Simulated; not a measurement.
**C₄H₉AlF₂: reading failed and doubtful runs**

Aim: try 3 inputs for C₄H₉AlF₂ as typed, read how each ends, and find what has to change.

The runs use an electronic-structure code, Gaussian basis; the settings change from run to run.

### Step 1. The molecule

An earlier PBE0-D4 in a triple-zeta def2 set relaxation fixed the geometry.

SMILES `CC(C)[CH2][Al]([F])[F]`, 16 atoms, charge 0, spin multiplicity 1.

Atoms are counted from 1 here; the program's logs count them from 0.

Bond lengths: C1–C2 1.523 Å, C1–H8 1.093 Å, C1–H9 1.093 Å, C1–H10 1.095 Å, C2–C3 1.522 Å, C2–C4 1.532 Å, C2–H11 1.097 Å, C3–H12 1.096 Å, C3–H13 1.095 Å, C3–H14 1.093 Å, C4–Al5 1.938 Å, C4–H15 1.098 Å, C4–H16 1.098 Å, Al5–F6 1.645 Å, Al5–F7 1.646 Å. Angles: C2–C1–H8 111.4°, C2–C1–H9 111.3°, C2–C1–H10 110.6°, H8–C1–H9 108.0°, H8–C1–H10 107.8°, H9–C1–H10 107.7°, C1–C2–C3 110.7°, C1–C2–C4 111.1°, C1–C2–H11 108.0°, C3–C2–C4 110.9°, C3–C2–H11 107.7°, C4–C2–H11 108.3°, C2–C3–H12 111.7°, C2–C3–H13 110.7°, C2–C3–H14 111.6°, H12–C3–H13 108.1°, H12–C3–H14 106.9°, H13–C3–H14 107.6° and more.

### Step 2. Try 1

Contents of in.yaml:

```yaml
crystal:
  periodic: [false, false, false]
  atoms:
    - {symbol: C, position_ang: [0.082369, -1.936692, 0.096093]}
    - {symbol: C, position_ang: [0.368228, -0.441516, 0.137698]}
    - {symbol: C, position_ang: [0.793355, 0.064465, -1.233743]}
    - {symbol: C, position_ang: [-0.844840, 0.337494, 0.657046]}
    - {symbol: Al, position_ang: [-0.582153, 2.254388, 0.767593]}
    - {symbol: F, position_ang: [-1.829317, 3.322115, 0.664246]}
    - {symbol: F, position_ang: [0.910142, 2.910100, 0.999184]}
    - {symbol: H, position_ang: [0.956256, -2.500478, -0.241330]}
    - {symbol: H, position_ang: [-0.201924, -2.313234, 1.081640]}
    - {symbol: H, position_ang: [-0.741079, -2.151498, -0.592469]}
    - {symbol: Xx, position_ang: [1.204714, -0.276318, 0.827736]}
    - {symbol: H, position_ang: [1.095032, 1.118068, -1.201624]}
    - {symbol: H, position_ang: [-0.025415, -0.033546, -1.954102]}
    - {symbol: H, position_ang: [1.645677, -0.497613, -1.622664]}
    - {symbol: H, position_ang: [-1.713478, 0.152759, 0.011271]}
    - {symbol: H, position_ang: [-1.140565, -0.031192, 1.647726]}
basis:
  gaussian: {orbitals: cc-pVTZ-DK}
magnetization: {spin_polarized: true, initial_magnetization: 0}
hamiltonian: {xc: {name: B2GP-PLYP}}
```

Launch:

```
$ dft run in.yaml --threads 4 --pin off --events-out ev --progress --plain --max-ram 11315MiB
```

The log of the run:

```text
Error: YAML parse error: error: line 14 column 16: `Xx` is not an element symbol (H … Og, case-exact)
  --> <input>:14:16
   |
12 |     - {symbol: H, position_ang: [-0.201924, -2.313234, 1.081640]}
13 |     - {symbol: H, position_ang: [-0.741079, -2.151498, -0.592469]}
14 |     - {symbol: Xx, position_ang: [1.204714, -0.276318, 0.827736]}
   |                ^ `Xx` is not an element symbol (H … Og, case-exact)
15 |     - {symbol: H, position_ang: [1.095032, 1.118068, -1.201624]}
16 |     - {symbol: H, position_ang: [-0.025415, -0.033546, -1.954102]}
   |
```

Wall time 0.05 s (4 threads of Intel Xeon Platinum 8488C, shared host).

What is wrong: Refused before any calculation. An element symbol is wrong. To mend it, correct the symbol.

### Step 3. Try 2

Contents of in.yaml:

```yaml
crystal:
  periodic: [false, false, false]
  atoms:
    - {symbol: C, position_ang: [0.128486, -1.813004, 0.174995]}
    - {symbol: C, position_ang: [0.494881, -0.464400, 0.116327]}
    - {symbol: C, position_ang: [0.796471, 0.127870, -1.252419]}
    - {symbol: C, position_ang: [-0.834472, 0.268768, 0.873661]}
    - {symbol: Al, position_ang: [-0.627423, 2.204922, 0.781019]}
    - {symbol: F, position_ang: [-1.769823, 3.026014, 0.549917]}
    - {symbol: F, position_ang: [0.996622, 2.728554, 1.007079]}
    - {symbol: H, position_ang: [1.096390, -2.614266, 0.042728]}
    - {symbol: H, position_ang: [-0.321183, -2.243230, 0.913956]}
    - {symbol: H, position_ang: [-0.553485, -2.189054, -0.663722]}
    - {symbol: H, position_ang: [1.208630, -0.318931, 0.711739]}
    - {symbol: H, position_ang: [1.048097, 1.054211, -1.402525]}
    - {symbol: H, position_ang: [-0.124734, 0.146935, -1.786693]}
    - {symbol: H, position_ang: [1.588685, -0.361850, -1.687901]}
    - {symbol: H, position_ang: [-1.617518, 0.108271, -0.105390]}
    - {symbol: H, position_ang: [-1.139394, -0.079442, 1.555714]}
basis:
  gaussian: {orbitals: def2-mTZVP}
magnetization: {spin_polarized: true, initial_magnetization: 2}
hamiltonian: {xc: {name: HF}}
relax: {f_tol: 0.001, max_steps: 1}
```

Same command.

The log of the run:

```text
Functional definition: HF
  name "HF"
  cite "Fock, Z. Phys. 61, 126 (1930) doi:10.1007/BF01340294"
  parent pbe
  exchange = exact_x
  correlation = 0
1622 factors; integrals over basis functions are off by at most 6.4e-4 eV
mean field evaluation 1: about -16246.9735 eV, gradient 3.8e1 eV
mean field evaluation 2: about -16246.9747 eV, gradient 3.8e1 eV
mean field evaluation 4: about -16253.9015 eV, gradient 4.4e0 eV
mean field evaluation 8: about -16254.3278 eV, gradient 6.6e-1 eV
mean field evaluation 16: about -16254.5616 eV, gradient 4.1e-3 eV
mean field evaluation 32: about -16254.2804 eV, gradient 3.4e-1 eV
mean field evaluation 64: about -16254.2968 eV, gradient 1.4e-5 eV
mean field evaluation 96: about -16252.2870 eV, gradient 2.3e1 eV
mean field evaluation 128: about -16254.2928 eV, gradient 4.3e-5 eV
mean field -16254.56164502 eV, -597.3441227168 hartree, gradient 1.6e-5 eV, S^2 2.009704; 4 other end points of the search recorded, 0 dependent functions left out
the calculation of the forces begins
reference -16254.56164502 eV, -597.3441227168 hartree; 33, 31 occupied and 130, 132 virtual orbitals, 1622 factors
relax step   1: F+E_penalty+E_count = -16254.56164502 eV  Δ(F+E_penalty+E_count) = +0.000e0 eV  max|allowed force component| = 2.363e1 eV/Å  Δτ_max = 0.0000 Å  (248 SCF iters, accepted)
Error: geometry relaxation did not converge after 1 steps: max|allowed force component| = 2.36e1 eV/Å (threshold 1.0e-3). Raise `relax.max_steps` over both its present limit and 1, loosen `relax.f_tol`, or start from a geometry closer to equilibrium. Where this run's directory can be resumed (`checkpoint.write`), a resume goes on for up to `relax.max_steps` more
```

It took 13 s on 4 threads of Intel Xeon Platinum 8488C, shared host; peak memory 0.64 GiB.

What is wrong: It stopped unconverged. The relaxation is allowed too few steps for its threshold. The start was also shaken off the relaxed geometry, so there is far to go. It also asks for charge 0 and multiplicity 3, another species or state than the molecule above. Cure: raise relax.max_steps, and set charge and spin to those of the species named.

### Step 4. Try 3

Contents of in.yaml:

```yaml
crystal:
  periodic: [false, false, false]
  atoms:
    - {symbol: C, position_ang: [0.082369, -1.936692, 0.096093]}
    - {symbol: C, position_ang: [0.368228, -0.441516, 0.137698]}
    - {symbol: C, position_ang: [0.793355, 0.064465, -1.233743]}
    - {symbol: C, position_ang: [-0.844840, 0.337494, 0.657046]}
    - {symbol: Al, position_ang: [-0.582153, 2.254388, 0.767593]}
    - {symbol: F, position_ang: [-1.829317, 3.322115, 0.664246]}
    - {symbol: F, position_ang: [0.910142, 2.910100, 0.999184]}
    - {symbol: H, position_ang: [0.956256, -2.500478, -0.241330]}
    - {symbol: H, position_ang: [-0.201924, -2.313234, 1.081640]}
    - {symbol: H, position_ang: [-0.741079, -2.151498, -0.592469]}
    - {symbol: H, position_ang: [1.204714, -0.276318, 0.827736]}
    - {symbol: H, position_ang: [1.095032, 1.118068, -1.201624]}
    - {symbol: H, position_ang: [-0.025415, -0.033546, -1.954102]}
    - {symbol: H, position_ang: [1.645677, -0.497613, -1.622664]}
    - {symbol: H, position_ang: [-1.713478, 0.152759, 0.011271]}
    - {symbol: H, position_ang: [-1.140565, -0.031192, 1.647726]}
basis:
  gaussian: {orbitals: "6-31G*"}
total_charge: 4
hamiltonian: {xc: {name: CAM-B3LYP}, dispersion: d4}
scf: {lower_state_search: off}
output: {forces: true}
```

Launched as before.

The log of the run, cut to the lines that bear on the results:

```text
Functional definition: CAM-B3LYP
  name "CAM-B3LYP"
  cite "Yanai, Tew & Handy, Chem. Phys. Lett. 393, 51 (2004) doi:10.1016/j.cplett.2004.06.011"
  cite "Iikura, Tsuneda, Yanai & Hirao, J. Chem. Phys. 115, 3540 (2001) doi:10.1063/1.1383587"
  cite "Becke, Phys. Rev. A 38, 3098 (1988) doi:10.1103/PhysRevA.38.3098"
  cite "Lee, Yang & Parr, Phys. Rev. B 37, 785 (1988) doi:10.1103/PhysRevB.37.785"
  cite "Vosko, Wilk & Nusair, Can. J. Phys. 58, 1200 (1980) doi:10.1139/p80-159"
[...]
  # Exact exchange under (alpha + beta erf(omega r))/r, Becke's under what is left of 1/r.
[...]
1279 factors; integrals over basis functions are off by at most 7.3e-4 eV
409 factors; integrals over basis functions are off by at most 5.4e-6 eV
[...]
mean field -16245.82839404 eV, -597.0231816628 hartree, gradient 1.5e-6 eV, S^2 0.000000; 0 other end points of the search recorded, 0 dependent functions left out
[...]
Atom 8 at    -0.201924    -2.313234     1.081640 Å, force    -2.202902    -1.143269     2.235180 eV/Å
Atom 9 at    -0.741079    -2.151498    -0.592469 Å, force    -2.504669    -2.012747    -0.455855 eV/Å
Atom 10 at     1.204714    -0.276318     0.827736 Å, force     3.226496     1.162433     0.884222 eV/Å
Atom 11 at     1.095032     1.118068    -1.201624 Å, force     1.622307     0.296313     0.812324 eV/Å
Atom 12 at    -0.025415    -0.033546    -1.954102 Å, force    -1.385770    -2.182571    -1.140169 eV/Å
Atom 13 at     1.645677    -0.497613    -1.622664 Å, force     1.305179    -0.005997    -2.440337 eV/Å
Atom 14 at    -1.713478     0.152759     0.011271 Å, force    -0.944154     1.163604    -0.929774 eV/Å
Atom 15 at    -1.140565    -0.031192     1.647726 Å, force    -0.283251     1.169145     1.484976 eV/Å
Dipole moment:     0.263707    -3.380663    -0.746490 e Å
Checks for a lower state left out: stability, starts, cluster_reference, orbital_swaps, neighbouring_geometries, increment
```

It took 2.9 s on 4 threads of Intel Xeon Platinum 8488C, shared host; peak memory 0.32 GiB.

Diagnosis: The run converged, but a converged run isn't a right one. The charge is far from anything that the molecule holds. It asks for charge +4; the species has 0. Its energy belongs to another ion. Fix: type the charge that the molecule really has.

### Step 5. Summary

| try | level | ended | cause | time |
| --- | --- | --- | --- | --- |
| 1 | B2GP-PLYP/cc-pVTZ-DK | refused | an element symbol is wrong | 0.05 s |
| 2 | HF/def2-mTZVP | not converged | the relaxation is allowed too few steps for its threshold | 13 s |
| 3 | CAM-B3LYP/6-31G* | converged | the charge is far from anything that the molecule holds | 2.9 s |

**Reading.** 1 refused, 1 not converged, 1 converged. A refusal costs next to no computing time. The dangerous case is the input that converges on a wrong geometry, charge, spin, basis or grid: often only a look at the input shows it.
